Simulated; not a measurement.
**The cluster Be2F5−: a spread of methods and bases**

How do the results and run time of the cluster Be2F5− respond when the settings are drawn wide?

Method: the settings change from run to run; program: unnamed code, Gaussian basis.

1 further run of the same task is left out (set aside as unsound or not needed). Runs told in other sessions of the task aren't counted.

## (1) The relaxed structure

The geometry comes from an earlier relaxation with PBE-D4/def2-SVPD; it is a stationary point, not always the lowest conformer.

7 atoms, charge -1, spin multiplicity 1.

Atoms are counted from 1 here; the program's logs count them from 0.

Bond lengths: Be1–F3 1.468 Å, Be1–F4 1.466 Å, Be1–F5 1.577 Å, Be2–F5 1.577 Å, Be2–F6 1.466 Å, Be2–F7 1.468 Å. Angles: F3–Be1–F4 129.2°, F3–Be1–F5 115.0°, F4–Be1–F5 115.8°, F5–Be2–F6 115.8°, F5–Be2–F7 115.0°, F6–Be2–F7 129.2°, Be1–F5–Be2 147.2°.

## (2) r2SCANh/ANO-RCC-VTZP

The input, in.yaml:

```yaml
crystal:
  periodic: [false, false, false]
  atoms:
    - {symbol: Be, position_ang: [0.010794, -1.043688, -1.094987]}
    - {symbol: Be, position_ang: [0.018199, 1.077195, 1.063006]}
    - {symbol: F, position_ang: [-0.415934, -0.851806, -2.485965]}
    - {symbol: F, position_ang: [0.291466, -2.290098, -0.376291]}
    - {symbol: F, position_ang: [0.249151, 0.286220, -0.281102]}
    - {symbol: F, position_ang: [-1.293763, 0.897748, 1.691405]}
    - {symbol: F, position_ang: [1.140077, 1.924429, 1.483924]}
basis:
  gaussian: {orbitals: ANO-RCC-VTZP}
total_charge: -1
hamiltonian: {xc: {name: r2SCANh}}
scf: {omitted_lower_state_checks: [starts]}
output: {forces: true}
```

Started as:

```console
dft run in.yaml --threads 4 --pin off --events-out ev --progress --plain --max-ram 3916MiB
```

Output, cut to the lines that bear on the results:

```text
Functional definition: r2SCANh
  name "r2SCANh"
  cite "Bursch, Neugebauer, Ehlert & Grimme, J. Chem. Phys. 156, 134105 (2022) doi:10.1063/5.0086040"
  cite "Furness, Kaplan, Ning, Perdew & Sun, J. Phys. Chem. Lett. 11, 8208 (2020) doi:10.1021/acs.jpclett.0c02405"
  cite "Furness, Kaplan, Ning, Perdew & Sun, J. Phys. Chem. Lett. 11, 9248 (2020) doi:10.1021/acs.jpclett.0c03077"
  parent r2scan
[...]
1529 factors; their error is unknown
[...]
mean field -14413.58483463 eV, -529.6894727939 hartree, gradient 5.7e-5 eV, S^2 0.000000; 0 other end points of the search recorded, 0 dependent functions left out
[...]
reference -14413.58486182 eV, -529.6894737931 hartree; 27, 27 occupied and 183, 183 virtual orbitals, 1529 factors
Total energy: -14413.58486182 eV, -529.6894737931 hartree
Relativity: scalar
Atom 0 at     0.010794    -1.043688    -1.094987 Å, force    -0.015463    -0.018924    -0.046001 eV/Å
Atom 1 at     0.018199     1.077195     1.063006 Å, force     0.026817     0.035885     0.032773 eV/Å
Atom 2 at    -0.415934    -0.851806    -2.485965 Å, force     0.168091    -0.071920     0.532993 eV/Å
Atom 3 at     0.291466    -2.290098    -0.376291 Å, force    -0.091215     0.469766    -0.262991 eV/Å
Atom 4 at     0.249151     0.286220    -0.281102 Å, force    -0.136211    -0.158886     0.152478 eV/Å
Atom 5 at    -1.293763     0.897748     1.691405 Å, force     0.478987     0.067223    -0.245535 eV/Å
Atom 6 at     1.140077     1.924429     1.483924 Å, force    -0.431006    -0.323144    -0.163717 eV/Å
Dipole moment:     0.076472     0.087815    -0.084967 e Å
Checks for a lower state left out: starts
```

It took 8 s on 4 threads of Arm Neoverse V2, shared host; peak memory 0.73 GiB.

Largest force 0.563 eV/Å.

## (3) PBE0/def2-TZVPD

Options: D3(BJ) with three-body dispersion.

Changes to in.yaml since step 2:

```diff
@@ -11,6 +11,4 @@
 basis:
-  gaussian: {orbitals: ANO-RCC-VTZP}
+  gaussian: {orbitals: def2-TZVPD}
 total_charge: -1
-hamiltonian: {xc: {name: r2SCANh}}
-scf: {omitted_lower_state_checks: [starts]}
-output: {forces: true}
+hamiltonian: {xc: {name: PBE0}, dispersion: d3bjatm}
```

Launched as before.

Output:

```text
Functional definition: PBE0
  name "PBE0"
  cite "Adamo & Barone, J. Chem. Phys. 110, 6158 (1999) doi:10.1063/1.478522"
  cite "Perdew, Burke & Ernzerhof, Phys. Rev. Lett. 77, 3865 (1996) doi:10.1103/PhysRevLett.77.3865"
  parent pbe
  parameter a = 0.25
  parameter kappa = 0.804
  parameter beta = 0.06672455060314922
  exchange = (1 - a)*pbe_x(kappa = kappa, mu = beta*pi^2/3) + a*exact_x
  correlation = pbe_c(beta = beta)
1299 factors; their error is unknown
mean field evaluation 1: about -14391.0861 eV, gradient 3.6e1 eV
mean field evaluation 2: about -14388.5014 eV, gradient 5.9e1 eV
mean field evaluation 4: about -14393.1269 eV, gradient 1.7e0 eV
mean field evaluation 8: about -14393.1307 eV, gradient 1.7e-2 eV
mean field evaluation 16: about -14393.1718 eV, gradient 2.1e-5 eV
mean field -14393.17182825 eV, -528.9393086459 hartree, gradient 2.1e-5 eV, S^2 0.000000; 0 other end points of the search recorded, 0 dependent functions left out
reference -14393.17189268 eV, -528.9393110137 hartree; 27, 27 occupied and 217, 217 virtual orbitals, 1299 factors
Total energy: -14393.25329100 eV, -528.9423023467 hartree
```

Wall time 2 s (4 threads of Arm Neoverse V2, shared host).

## (4) r2SCAN/x2c-TZVPPall

This run has coordinates scaled by 1.25, D3(BJ) dispersion.

The input, in.yaml:

```yaml
crystal:
  periodic: [false, false, false]
  atoms:
    - {symbol: Be, position_ang: [0.013492, -1.304610, -1.368734]}
    - {symbol: Be, position_ang: [0.022749, 1.346494, 1.328758]}
    - {symbol: F, position_ang: [-0.519917, -1.064757, -3.107456]}
    - {symbol: F, position_ang: [0.364332, -2.862623, -0.470364]}
    - {symbol: F, position_ang: [0.311438, 0.357775, -0.351377]}
    - {symbol: F, position_ang: [-1.617204, 1.122185, 2.114256]}
    - {symbol: F, position_ang: [1.425097, 2.405536, 1.854905]}
basis:
  gaussian: {orbitals: x2c-TZVPPall}
total_charge: -1
hamiltonian: {xc: {name: r2SCAN}, dispersion: d3bj}
output: {forces: true}
```

Same command.

Output, cut to the lines that bear on the results:

```text
Warning: the engine holds no damping parameters fitted to this dispersion correction and functional, so the run takes those fitted to r2scan beside the three-body term, which d3bj leaves out (hamiltonian.dispersion, under Limitations)
Functional definition: r2SCAN
  name "r2SCAN"
  cite "Furness, Kaplan, Ning, Perdew & Sun, J. Phys. Chem. Lett. 11, 8208 (2020) doi:10.1021/acs.jpclett.0c02405"
  cite "Furness, Kaplan, Ning, Perdew & Sun, J. Phys. Chem. Lett. 11, 9248 (2020) doi:10.1021/acs.jpclett.0c03077"
  parent r2scan
[...]
1062 factors; their error is unknown
[...]
mean field -14407.43573458 eV, -529.4634975353 hartree, gradient 8.2e-6 eV, S^2 0.000000; 0 other end points of the search recorded, 0 dependent functions left out
[...]
reference -14407.43575471 eV, -529.4634982747 hartree; 27, 27 occupied and 166, 166 virtual orbitals, 1062 factors
Total energy: -14407.45782938 eV, -529.4643095040 hartree
Relativity: scalar
Atom 0 at     0.013492    -1.304610    -1.368734 Å, force    -0.098786    -1.030952    -0.634025 eV/Å
Atom 1 at     0.022749     1.346494     1.328758 Å, force    -0.225511     0.652323     0.991191 eV/Å
Atom 2 at    -0.519917    -1.064757    -3.107456 Å, force     1.237255    -0.504749     4.020524 eV/Å
Atom 3 at     0.364332    -2.862623    -0.470364 Å, force    -0.791336     3.641043    -2.043656 eV/Å
Atom 4 at     0.311438     0.357775    -0.351377 Å, force    -0.694284    -0.793261     0.788381 eV/Å
Atom 5 at    -1.617204     1.122185     2.114256 Å, force     3.787036     0.493435    -1.865874 eV/Å
Atom 6 at     1.425097     2.405536     1.854905 Å, force    -3.214375    -2.457839    -1.256543 eV/Å
Dipole moment:     0.077709     0.089436    -0.086065 e Å
```

Run time: 2.1 s. Hardware: 4 threads of Arm Neoverse V2, shared host.

Largest force 4.250 eV/Å.

## (5) The runs in one table

```csv
level,charge,multiplicity,geometry,functions,energy (eV),time
r2SCANh/ANO-RCC-VTZP,-1,1,relaxed,210,-14413.585,8 s
PBE0/def2-TZVPD,-1,1,relaxed,244,-14393.253,2 s
r2SCAN/x2c-TZVPPall,-1,1,scaled,193,-14407.458,2.1 s
```

## (6) Summary of results

| quantity | value |
| --- | --- |
| runs | 3 |
| quickest | PBE0/def2-TZVPD, 2 s |
| slowest | r2SCANh/ANO-RCC-VTZP, 8 s |
| spread of total energies, same state and geometry | 20.3 eV |

What this shows: Run time spans a factor of 4, from PBE0/def2-TZVPD to r2SCANh/ANO-RCC-VTZP. The jobs differ in tasks and options as well as level. The totals spread over 20 eV; they can't be compared across methods or bases. At the PBE-D4/def2-SVPD geometry and in the same state, the sound runs without point charges leave forces up to 0.56 eV/Å (r2SCANh/ANO-RCC-VTZP), against 4.3 eV/Å where the atoms were moved.
